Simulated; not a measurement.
# GaH₂+ (triplet): trial inputs and their diagnosis at distance Ga1–H2 = 2.436 Å

2 inputs are run for GaH₂+ (triplet) as typed; the log has to tell whether the result can be used and what must change.

The runs use an electronic-structure code, Gaussian basis; the settings change from run to run.

24 further runs of the same task are left out: 3 for a known fault of the program, 16 that didn't finish, 5 set aside as unsound or not needed.

## Step 1: The system

The geometry derives from a PBE0/def2-TZVP stationary point (not a proven minimum). One bond is set to the value named and the two fragments are kept rigid. No spin-orbit coupling is included. 

3 atoms, charge 1, spin multiplicity 3.

Atoms are counted from 1 here; the program's logs count them from 0.

Bond lengths: Ga1–H3 1.768 Å.

## Step 2: Try 1

in.yaml

```yaml
crystal:
  periodic: [false, false, false]
  atoms:
    - {symbol: Ga, position_ang: [0.000000, -0.005510, -0.047813]}
    - {symbol: H, position_ang: [0.000000, 1.424897, 1.923996]}
    - {symbol: H, position_ang: [0.000000, -1.043762, 1.383413]}
basis:
  gaussian: {orbitals: "6-31G*"}
total_charge: 1
magnetization: {spin_polarized: true, initial_magnetization: 3}
hamiltonian: {xc: hf}
output: {orbitals: {seedname: orbitals}}
```

Command:

```sh
dft run in.yaml --threads 1 --pin off --events-out ev --progress --plain --max-ram 2393MiB
```

Output:

```text
Error: a molecule whose nuclei and cores have a total charge of 33 cannot have a net charge of 1 together with 3 unpaired electrons
```

Wall time 0.03 s (1 thread of Intel Xeon Platinum 8259CL at 2.50GHz, shared host).

Diagnosis: The run was refused. The number of unpaired electrons doesn't fit the electron count. Cure: make charge and initial_magnetization agree.

## Step 3: Try 2

in.yaml

```yaml
crystal:
  periodic: [false, false, false]
  atoms:
    - {symbol: Ga, position_ang: [0.000000, -0.005510, -0.047813]}
    - {symbol: H, position_ang: [0.000000, 1.424897, 1.923996]}
    - {symbol: H, position_ang: [0.000000, -1.043762, 1.383413]}
basis:
  gaussian: {orbitals: def2-SVP}
total_charge: 1
magnetization: {spin_polarized: false, initial_magnetization: 2}
correlation: {active_space: {window: {electrons: 8, orbitals: 2}}}
```

Launched as before.

Output:

```text
Functional definition: HF
  name "HF"
  cite "Fock, Z. Phys. 61, 126 (1930) doi:10.1007/BF01340294"
  parent pbe
  exchange = exact_x
  correlation = 0
421 factors; integrals over basis functions are off by at most 1.2e-3 eV
mean field evaluation 1: about -52347.7302 eV, gradient 6.0e0 eV
mean field evaluation 2: about -52347.7337 eV, gradient 6.0e0 eV
mean field evaluation 4: about -52348.2901 eV, gradient 8.3e-1 eV
mean field evaluation 8: about -52348.3020 eV, gradient 2.0e-1 eV
mean field -52348.30758219 eV, -1923.7648206881 hartree, gradient 4.3e-6 eV, S^2 2.000000; 0 other end points of the search recorded, 0 dependent functions left out
reference -52348.30758219 eV, -1923.7648206881 hartree; 17, 15 occupied and 25, 27 virtual orbitals, 421 factors
Error: 8 electrons in 2 orbitals form no window around the highest filled level of the reference
```

It took 0.39 s on 1 thread of Intel Xeon Platinum 8259CL at 2.50GHz, shared host.

**Diagnosis.** The run stopped with an error. The active window can't be built from these electrons and orbitals. Fix: choose counts that fit the spin, the electrons and the basis.

## Step 4: Summary

| try | level | ended | cause | time |
| --- | --- | --- | --- | --- |
| 1 | HF/6-31G* | refused | the number of unpaired electrons doesn't fit the electron count | 0.03 s |
| 2 | CASSCF(8,2)/def2-SVP | stopped by an error | the active window can't be built from these electrons and orbitals | 0.39 s |

1 refused, 1 stopped by an error.
